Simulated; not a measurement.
# AlGaH (quartet): correlated methods under varied settings at distance Al1–Ga2 = 3.665 Å

What do other methods and options give for AlGaH (quartet) at this geometry, and how long do they take?

Computed with an electronic-structure code, Gaussian basis. Level: the settings change from run to run.

16 further runs of the same task are left out: 14 that didn't finish, 2 set aside as unsound or not needed.

### 1 The geometry

The geometry derives from a PBE0/def2-TZVP stationary point (not a proven minimum). One bond is set to the value named and the two fragments are kept rigid. No spin-orbit coupling is included. The filled d shell of Ga may be among the frozen orbitals whatever the setting's name suggests; the logs give the count.

3 atoms, charge 0, spin multiplicity 4.

Atoms are counted from 1 here; the program's logs count them from 0.

Bond lengths: Ga2–H3 1.559 Å.

### 2 CCSDT/6-31G

in.yaml reads:

```yaml
crystal:
  periodic: [false, false, false]
  atoms:
    - {symbol: Al, position_ang: [0.000000, 0.000000, 2.962900]}
    - {symbol: Ga, position_ang: [0.000000, 0.000000, -0.702100]}
    - {symbol: H, position_ang: [0.000000, 0.000000, -2.260800]}
basis:
  gaussian: {orbitals: 6-31G}
magnetization: {spin_polarized: false, initial_magnetization: 3}
hamiltonian: {xc: {name: PBE}}
correlation: {method: ccsdt, electrons: outside_noble_gas, diis_vectors: 2}
output: {forces: true}
```

The run is started by

```sh
> dft run in.yaml --threads 1 --pin off --events-out ev --progress --plain --max-ram 2393MiB
```

The log of the run:

```text
Functional definition: PBE
  name "PBE"
  cite "Perdew, Burke & Ernzerhof, Phys. Rev. Lett. 77, 3865 (1996) doi:10.1103/PhysRevLett.77.3865"
  parent pbe
  parameter kappa = 0.804
  parameter beta = 0.06672455060314922
  exchange = pbe_x(kappa = kappa, mu = beta*pi^2/3)
  correlation = pbe_c(beta = beta)
725 factors; integrals over basis functions are off by at most 2.7e-7 eV
mean field evaluation 1: about -58964.1394 eV, gradient 1.4e1 eV
mean field evaluation 2: about -58964.1372 eV, gradient 1.4e1 eV
mean field evaluation 4: about -58952.9652 eV, gradient 2.6e1 eV
mean field evaluation 8: about -58964.8535 eV, gradient 7.8e-2 eV
mean field evaluation 16: about -58964.2149 eV, gradient 1.4e0 eV
mean field evaluation 32: about -58964.2220 eV, gradient 6.7e-5 eV
mean field evaluation 64: about -58964.8537 eV, gradient 2.6e-3 eV
mean field evaluation 96: about -58964.4007 eV, gradient 2.9e0 eV
mean field evaluation 128: about -58962.5030 eV, gradient 1.5e1 eV
mean field evaluation 160: about -58964.5247 eV, gradient 2.4e0 eV
mean field -58964.85369805 eV, -2166.9184055899 hartree, gradient 2.9e-6 eV, S^2 3.750000; 11 other end points of the search recorded, 0 dependent functions left out
mean field evaluation 192: about -58920.0828 eV, gradient 2.1e-4 eV
mean field evaluation 224: about -58919.6221 eV, gradient 2.6e-1 eV
mean field evaluation 256: about -58919.8613 eV, gradient 5.9e-1 eV
mean field evaluation 288: about -58920.0841 eV, gradient 1.1e-1 eV
19 core orbitals not correlated: weight in the atoms' cores, before any rotation towards them, 0.992 or more for the frozen orbitals, at most 0.002 for the correlated occupied ones
reference -58918.73647853 eV, -2165.2236290319 hartree; 5, 2 occupied and 20, 23 virtual orbitals, 725 factors
second order -1.80392200 eV of doubles, -0.35286274 eV of singles
cycle   1  -2.40223505 eV  change   -5.5e-1 eV  update   1.1e-1
cycle   2  -2.67659894 eV  change   -2.7e-1 eV  update   6.5e-2
cycle   3  -2.97576665 eV  change   -3.0e-1 eV  update   4.4e-2
cycle   4  -3.02374311 eV  change   -4.8e-2 eV  update   1.9e-2
cycle   5  -3.03044691 eV  change   -6.7e-3 eV  update   1.2e-2
cycle   6  -3.04405487 eV  change   -1.4e-2 eV  update   7.6e-3
cycle   7  -3.04342911 eV  change    6.3e-4 eV  update   4.6e-3
cycle   8  -3.04155079 eV  change    1.9e-3 eV  update   3.2e-3
cycle   9  -3.03989369 eV  change    1.7e-3 eV  update   1.8e-3
cycle  10  -3.03916656 eV  change    7.3e-4 eV  update   1.2e-3
cycle  11  -3.03817623 eV  change    9.9e-4 eV  update   8.8e-4
cycle  12  -3.03763244 eV  change    5.4e-4 eV  update   5.8e-4
cycle  13  -3.03711130 eV  change    5.2e-4 eV  update   4.1e-4
cycle  14  -3.03676560 eV  change    3.5e-4 eV  update   2.7e-4
cycle  15  -3.03654260 eV  change    2.2e-4 eV  update   1.9e-4
cycle  16  -3.03643223 eV  change    1.1e-4 eV  update   1.5e-4
cycle  17  -3.03636633 eV  change    6.6e-5 eV  update   1.1e-4
cycle  18  -3.03638685 eV  change   -2.1e-5 eV  update   7.8e-5
cycle  19  -3.03641278 eV  change   -2.6e-5 eV  update   5.6e-5
cycle  20  -3.03645273 eV  change   -4.0e-5 eV  update   4.0e-5
cycle  21  -3.03648240 eV  change   -3.0e-5 eV  update   2.8e-5
cycle  22  -3.03651492 eV  change   -3.3e-5 eV  update   2.2e-5
cycle  23  -3.03653319 eV  change   -1.8e-5 eV  update   1.5e-5
cycle  24  -3.03654237 eV  change   -9.2e-6 eV  update   1.1e-5
cycle  25  -3.03654609 eV  change   -3.7e-6 eV  update   8.7e-6
cycle  26  -3.03654616 eV  change   -7.3e-8 eV  update   6.5e-6
cycle  27  -3.03654407 eV  change    2.1e-6 eV  update   4.6e-6
cycle  28  -3.03654251 eV  change    1.6e-6 eV  update   3.4e-6
cycle  29  -3.03654075 eV  change    1.8e-6 eV  update   2.7e-6
cycle  30  -3.03653928 eV  change    1.5e-6 eV  update   2.3e-6
cycle  31  -3.03653805 eV  change    1.2e-6 eV  update   1.9e-6
cycle  32  -3.03653726 eV  change    7.9e-7 eV  update   1.5e-6
cycle  33  -3.03653693 eV  change    3.3e-7 eV  update   1.2e-6
cycle  34  -3.03653707 eV  change   -1.5e-7 eV  update   9.1e-7
cycle  35  -3.03653712 eV  change   -4.4e-8 eV  update   6.5e-7
cycle  36  -3.03653734 eV  change   -2.2e-7 eV  update   4.5e-7
cycle  37  -3.03653744 eV  change   -1.0e-7 eV  update   3.5e-7
cycle  38  -3.03653760 eV  change   -1.7e-7 eV  update   2.6e-7
cycle  39  -3.03653764 eV  change   -3.9e-8 eV  update   1.9e-7
cycle  40  -3.03653767 eV  change   -2.3e-8 eV  update   1.6e-7
cycle  41  -3.03653771 eV  change   -4.2e-8 eV  update   1.3e-7
WARN: these amplitudes may be one of several solutions (largest doubles amplitude 0.40, level shift 1.86 eV)
the calculation of the forces begins
Total energy: -58921.77301624 eV, -2165.3352197345 hartree
Atom 0 at     0.000000     0.000000     2.962900 Å, force     0.000000    -0.000000    -0.672805 eV/Å
Atom 1 at     0.000000     0.000000    -0.702100 Å, force     0.000000     0.000000     1.552881 eV/Å
Atom 2 at     0.000000     0.000000    -2.260800 Å, force    -0.000000    -0.000000    -0.880076 eV/Å
Dipole moment:    -0.000000     0.000000     0.275996 e Å
```

It took 30 s on 1 thread of Arm Neoverse V2, shared host.

From the report: correlation -3.0365 eV; T1 0.038; largest double amplitude 0.40. The orbitals are Kohn-Sham ones, so correlation energy and T1 don't compare with those on Hartree-Fock orbitals. The report flags that the cluster equations may have other roots.

### 3 CCSDT(Q) on UHF/STO-3G

in.yaml reads:

```yaml
crystal:
  periodic: [false, false, false]
  atoms:
    - {symbol: Al, position_ang: [0.000000, 0.000000, 2.962900]}
    - {symbol: Ga, position_ang: [0.000000, 0.000000, -0.702100]}
    - {symbol: H, position_ang: [0.000000, 0.000000, -2.260800]}
basis:
  gaussian: {orbitals: STO-3G}
magnetization: {spin_polarized: true, initial_magnetization: 3}
correlation: {method: ccsdt_q, electrons: valence}
accuracy: high
```

Same command.

The log of the run:

```text
Functional definition: HF
  name "HF"
  cite "Fock, Z. Phys. 61, 126 (1930) doi:10.1007/BF01340294"
  parent pbe
  exchange = exact_x
  correlation = 0
363 factors; integrals over basis functions are off by at most 9.8e-9 eV
mean field evaluation 1: about -58235.1438 eV, gradient 1.3e1 eV
mean field evaluation 2: about -58235.1635 eV, gradient 1.3e1 eV
mean field evaluation 4: about -58240.5560 eV, gradient 1.0e1 eV
mean field evaluation 8: about -58245.7983 eV, gradient 6.0e-1 eV
mean field evaluation 16: about -58245.8096 eV, gradient 8.6e-3 eV
mean field evaluation 32: about -58245.9266 eV, gradient 1.5e-8 eV
mean field evaluation 64: about -58245.9144 eV, gradient 1.0e0 eV
mean field evaluation 96: about -58243.2454 eV, gradient 2.7e0 eV
mean field evaluation 128: about -58245.8751 eV, gradient 1.8e-8 eV
mean field evaluation 160: about -58242.3473 eV, gradient 1.9e-2 eV
mean field evaluation 192: about -58245.9266 eV, gradient 4.2e-3 eV
mean field evaluation 224: about -58242.6603 eV, gradient 1.3e-2 eV
mean field evaluation 256: about -58242.4824 eV, gradient 9.2e-3 eV
mean field evaluation 288: about -58242.3949 eV, gradient 3.1e-3 eV
mean field evaluation 320: about -58242.3962 eV, gradient 3.9e-2 eV
mean field evaluation 352: about -58242.3297 eV, gradient 2.7e0 eV
mean field evaluation 384: about -58242.3549 eV, gradient 9.8e-5 eV
mean field evaluation 416: about -58245.8096 eV, gradient 2.7e-8 eV
mean field evaluation 448: about -58242.5592 eV, gradient 3.3e-1 eV
mean field evaluation 480: about -58245.8751 eV, gradient 8.6e-5 eV
mean field -58245.92661820 eV, -2140.4983227116 hartree, gradient 1.7e-8 eV, S^2 3.789648; 14 other end points of the search recorded, 0 dependent functions left out
determinant -58245.92661820 eV, -2140.4983227116 hartree, with singles and doubles -58247.49537303 eV, -2140.5559733886 hartree
determinant -58245.87507233 eV, -2140.4964284361 hartree, with singles and doubles -58247.43752164 eV, -2140.5538473890 hartree
determinant -58245.80955400 eV, -2140.4940206818 hartree, with singles and doubles -58247.36992772 eV, -2140.5513633583 hartree
determinant -58242.66034811 eV, -2140.3782894998 hartree, with singles and doubles -58244.21734279 eV, -2140.4355079990 hartree
determinant -58242.65850862 eV, -2140.3782218999 hartree, with singles and doubles -58244.21676660 eV, -2140.4354868245 hartree
determinant -58242.48221789 eV, -2140.3717433351 hartree, with singles and doubles -58244.11111737 eV, -2140.4316042868 hartree
determinant -58242.47933186 eV, -2140.3716372755 hartree, with singles and doubles -58244.11177111 eV, -2140.4316283114 hartree
determinant -58245.92661820 eV, -2140.4983227116 hartree, with singles and doubles -58247.49726656 eV, -2140.5560429742 hartree
determinant -58245.87507233 eV, -2140.4964284361 hartree, with singles and doubles -58247.43910298 eV, -2140.5539055023 hartree
determinant -58245.80955400 eV, -2140.4940206818 hartree, with singles and doubles -58247.37132048 eV, -2140.5514145413 hartree
14 core orbitals not correlated: weight in the atoms' cores, before any rotation towards them, 0.999 or more for the frozen orbitals, at most 0.001 for the correlated occupied ones
reference -58245.92661820 eV, -2140.4983227116 hartree; 10, 7 occupied and 4, 7 virtual orbitals, 363 factors
second order -0.93583324 eV of doubles, -0.00000000 eV of singles
cycle   1  -1.30018783 eV  change   -3.6e-1 eV  update   6.8e-2
cycle   2  -1.54671088 eV  change   -2.5e-1 eV  update   3.1e-2
cycle   3  -1.56496489 eV  change   -1.8e-2 eV  update   1.4e-2
cycle   4  -1.56918402 eV  change   -4.2e-3 eV  update   7.6e-3
cycle   5  -1.57291742 eV  change   -3.7e-3 eV  update   5.2e-3
cycle   6  -1.57571053 eV  change   -2.8e-3 eV  update   2.7e-3
cycle   7  -1.57623685 eV  change   -5.3e-4 eV  update   1.8e-3
cycle   8  -1.57579077 eV  change    4.5e-4 eV  update   9.9e-4
cycle   9  -1.57596182 eV  change   -1.7e-4 eV  update   8.5e-4
cycle  10  -1.57623006 eV  change   -2.7e-4 eV  update   9.7e-4
cycle  11  -1.57631855 eV  change   -8.8e-5 eV  update   1.5e-3
cycle  12  -1.57656468 eV  change   -2.5e-4 eV  update   1.5e-3
cycle  13  -1.57649177 eV  change    7.3e-5 eV  update   1.6e-3
cycle  14  -1.57656701 eV  change   -7.5e-5 eV  update   2.5e-3
cycle  15  -1.57651661 eV  change    5.0e-5 eV  update   4.4e-4
cycle  16  -1.57653315 eV  change   -1.7e-5 eV  update   4.5e-4
cycle  17  -1.57653526 eV  change   -2.1e-6 eV  update   1.9e-4
cycle  18  -1.57653808 eV  change   -2.8e-6 eV  update   2.5e-4
cycle  19  -1.57654633 eV  change   -8.2e-6 eV  update   2.1e-4
cycle  20  -1.57654955 eV  change   -3.2e-6 eV  update   1.7e-4
cycle  21  -1.57654772 eV  change    1.8e-6 eV  update   1.6e-4
cycle  22  -1.57654522 eV  change    2.5e-6 eV  update   1.1e-4
cycle  23  -1.57654066 eV  change    4.6e-6 eV  update   1.2e-4
cycle  24  -1.57653970 eV  change    9.6e-7 eV  update   2.3e-4
cycle  25  -1.57653979 eV  change   -8.7e-8 eV  update   5.1e-5
cycle  26  -1.57654026 eV  change   -4.8e-7 eV  update   2.2e-5
cycle  27  -1.57654069 eV  change   -4.2e-7 eV  update   1.5e-5
cycle  28  -1.57654079 eV  change   -1.1e-7 eV  update   1.3e-5
cycle  29  -1.57654046 eV  change    3.3e-7 eV  update   9.0e-6
cycle  30  -1.57654007 eV  change    3.9e-7 eV  update   1.0e-5
cycle  31  -1.57653983 eV  change    2.4e-7 eV  update   1.4e-5
cycle  32  -1.57653976 eV  change    6.9e-8 eV  update   1.0e-5
cycle  33  -1.57653978 eV  change   -1.8e-8 eV  update   1.1e-5
cycle  34  -1.57653981 eV  change   -2.9e-8 eV  update   1.3e-5
cycle  35  -1.57653986 eV  change   -4.7e-8 eV  update   1.1e-5
cycle  36  -1.57653989 eV  change   -3.0e-8 eV  update   6.4e-6
cycle  37  -1.57653987 eV  change    1.7e-8 eV  update   5.2e-6
cycle  38  -1.57653985 eV  change    2.4e-8 eV  update   2.5e-6
cycle  39  -1.57653981 eV  change    3.2e-8 eV  update   1.7e-6
cycle  40  -1.57653980 eV  change    1.5e-8 eV  update   1.9e-6
cycle  41  -1.57653980 eV  change   -3.4e-9 eV  update   1.1e-6
cycle  42  -1.57653981 eV  change   -8.9e-9 eV  update   7.8e-7
cycle  43  -1.57653982 eV  change   -1.3e-8 eV  update   1.4e-7
cycle  44  -1.57653983 eV  change   -8.5e-9 eV  update   3.4e-7
cycle  45  -1.57653984 eV  change   -3.7e-9 eV  update   2.9e-7
cycle  46  -1.57653984 eV  change   -1.8e-9 eV  update   6.3e-7
cycle  47  -1.57653984 eV  change   4.5e-10 eV  update   4.9e-7
cycle  48  -1.57653984 eV  change   7.8e-10 eV  update   3.1e-7
cycle  49  -1.57653984 eV  change   6.1e-10 eV  update   3.5e-7
cycle  50  -1.57653984 eV  change   2.2e-10 eV  update   2.5e-7
cycle  51  -1.57653984 eV  change  -3.6e-10 eV  update   2.8e-7
cycle  52  -1.57653984 eV  change  -6.0e-10 eV  update   3.2e-7
cycle  53  -1.57653984 eV  change  -4.5e-10 eV  update   2.6e-7
cycle  54  -1.57653984 eV  change  -8.2e-11 eV  update   1.6e-7
cycle  55  -1.57653984 eV  change   1.3e-10 eV  update   1.4e-7
cycle  56  -1.57653984 eV  change   1.1e-10 eV  update   1.4e-7
cycle  57  -1.57653984 eV  change   1.8e-10 eV  update   8.1e-8
cycle  58  -1.57653984 eV  change   1.3e-10 eV  update   3.7e-8
cycle  59  -1.57653984 eV  change   8.8e-11 eV  update   4.7e-9
cycle  60  -1.57653984 eV  change   4.4e-11 eV  update   5.3e-9
cycle  61  -1.57653984 eV  change   3.2e-11 eV  update   1.4e-8
cycle  62  -1.57653984 eV  change   1.7e-11 eV  update   6.1e-9
cycle  63  -1.57653984 eV  change   9.7e-12 eV  update   1.0e-8
cycle  64  -1.57653984 eV  change   1.1e-11 eV  update   1.9e-8
cycle  65  -1.57653984 eV  change   6.8e-12 eV  update   2.2e-8
cycle  66  -1.57653984 eV  change  -5.3e-13 eV  update   3.5e-8
cycle  67  -1.57653984 eV  change  -1.3e-12 eV  update   1.9e-8
cycle  68  -1.57653984 eV  change   2.4e-13 eV  update   1.4e-9
perturbative correction -0.00015713 eV, -0.0000057746 hartree
Total energy: -58247.50331517 eV, -2140.5562652566 hartree
```

Wall time 9 s (1 thread of Arm Neoverse V2, shared host).

From the report: ⟨S²⟩ of the determinant 3.790 (pure quartet: 3.75); correlation -1.5767 eV; T1 0.008; largest double amplitude 0.13.

### 4 BCCD/6-31G*

Edit in.yaml of step 3 so:

```diff
@@ -7,5 +7,5 @@
 basis:
-  gaussian: {orbitals: STO-3G}
+  gaussian: {orbitals: "6-31G*"}
 magnetization: {spin_polarized: true, initial_magnetization: 3}
-correlation: {method: ccsdt_q, electrons: valence}
-accuracy: high
+hamiltonian: {xc: {name: r2SCAN}}
+correlation: {method: bccd, electrons: outside_noble_gas}
```

Launched as before.

The log of the run:

```text
Functional definition: r2SCAN
  name "r2SCAN"
  cite "Furness, Kaplan, Ning, Perdew & Sun, J. Phys. Chem. Lett. 11, 8208 (2020) doi:10.1021/acs.jpclett.0c02405"
  cite "Furness, Kaplan, Ning, Perdew & Sun, J. Phys. Chem. Lett. 11, 9248 (2020) doi:10.1021/acs.jpclett.0c03077"
  parent r2scan
  parameter k0 = 0.174
  parameter k1 = 0.065
  parameter a1 = 4.9479
  exchange = r2scan_x(k0 = k0, k1 = k1, a1 = a1)
  correlation = r2scan_c
508 factors; integrals over basis functions are off by at most 3.5e-4 eV
mean field evaluation 1: about -58976.0622 eV, gradient 1.3e1 eV
mean field evaluation 2: about -58976.0578 eV, gradient 1.3e1 eV
mean field evaluation 4: about -58974.6349 eV, gradient 1.4e1 eV
mean field evaluation 8: about -58977.5169 eV, gradient 8.5e-3 eV
mean field evaluation 16: about -58976.9876 eV, gradient 2.2e0 eV
mean field evaluation 32: about -58977.0659 eV, gradient 1.4e-5 eV
mean field evaluation 64: about -58977.5180 eV, gradient 2.6e-6 eV
mean field evaluation 96: about -58977.5174 eV, gradient 5.7e-2 eV
mean field evaluation 128: about -58977.3675 eV, gradient 2.6e0 eV
mean field evaluation 160: about -58976.9204 eV, gradient 8.2e-1 eV
mean field -58977.51803359 eV, -2167.3838113368 hartree, gradient 2.3e-6 eV, S^2 3.759514; 13 other end points of the search recorded, 0 dependent functions left out
19 core orbitals not correlated: weight in the atoms' cores, before any rotation towards them, 0.996 or more for the frozen orbitals, at most 0.001 for the correlated occupied ones
reference -58920.10407719 eV, -2165.2738873560 hartree; 5, 2 occupied and 32, 35 virtual orbitals, 508 factors
second order -2.44619244 eV of doubles, -0.25678973 eV of singles
cycle   1  -2.96301027 eV  change   -6.1e-1 eV  update   1.0e-1
cycle   2  -3.18162023 eV  change   -2.2e-1 eV  update   5.3e-2
cycle   3  -3.38938877 eV  change   -2.1e-1 eV  update   3.3e-2
cycle   4  -3.38732710 eV  change    2.1e-3 eV  update   1.1e-2
cycle   5  -3.39585392 eV  change   -8.5e-3 eV  update   4.8e-3
cycle   6  -3.39713249 eV  change   -1.3e-3 eV  update   2.6e-3
cycle   7  -3.39503292 eV  change    2.1e-3 eV  update   1.2e-3
cycle   8  -3.39681576 eV  change   -1.8e-3 eV  update   6.2e-4
cycle   9  -3.39686575 eV  change   -5.0e-5 eV  update   3.3e-4
cycle  10  -3.39662312 eV  change    2.4e-4 eV  update   1.8e-4
cycle  11  -3.39681258 eV  change   -1.9e-4 eV  update   9.3e-5
cycle  12  -3.39678715 eV  change    2.5e-5 eV  update   4.2e-5
cycle  13  -3.39677063 eV  change    1.7e-5 eV  update   2.0e-5
cycle  14  -3.39676234 eV  change    8.3e-6 eV  update   8.2e-6
cycle  15  -3.39676201 eV  change    3.3e-7 eV  update   4.6e-6
cycle  16  -3.39676221 eV  change   -2.0e-7 eV  update   2.2e-6
WARN: the results are in doubt because among natural orbitals full CI differs from the method by -0.136 eV
Total energy: -58923.50083941 eV, -2165.3987160649 hartree
In doubt: among natural orbitals full CI differs from the method by -0.136 eV
```

Wall time 35 s (1 thread of Arm Neoverse V2, shared host).

From the report: ⟨S²⟩ of the determinant 3.760 (pure quartet: 3.75); correlation -3.3968 eV; largest double amplitude 0.32. The program marks this result as in doubt; its last lines say why.

(Continued in part 2 of 2.)
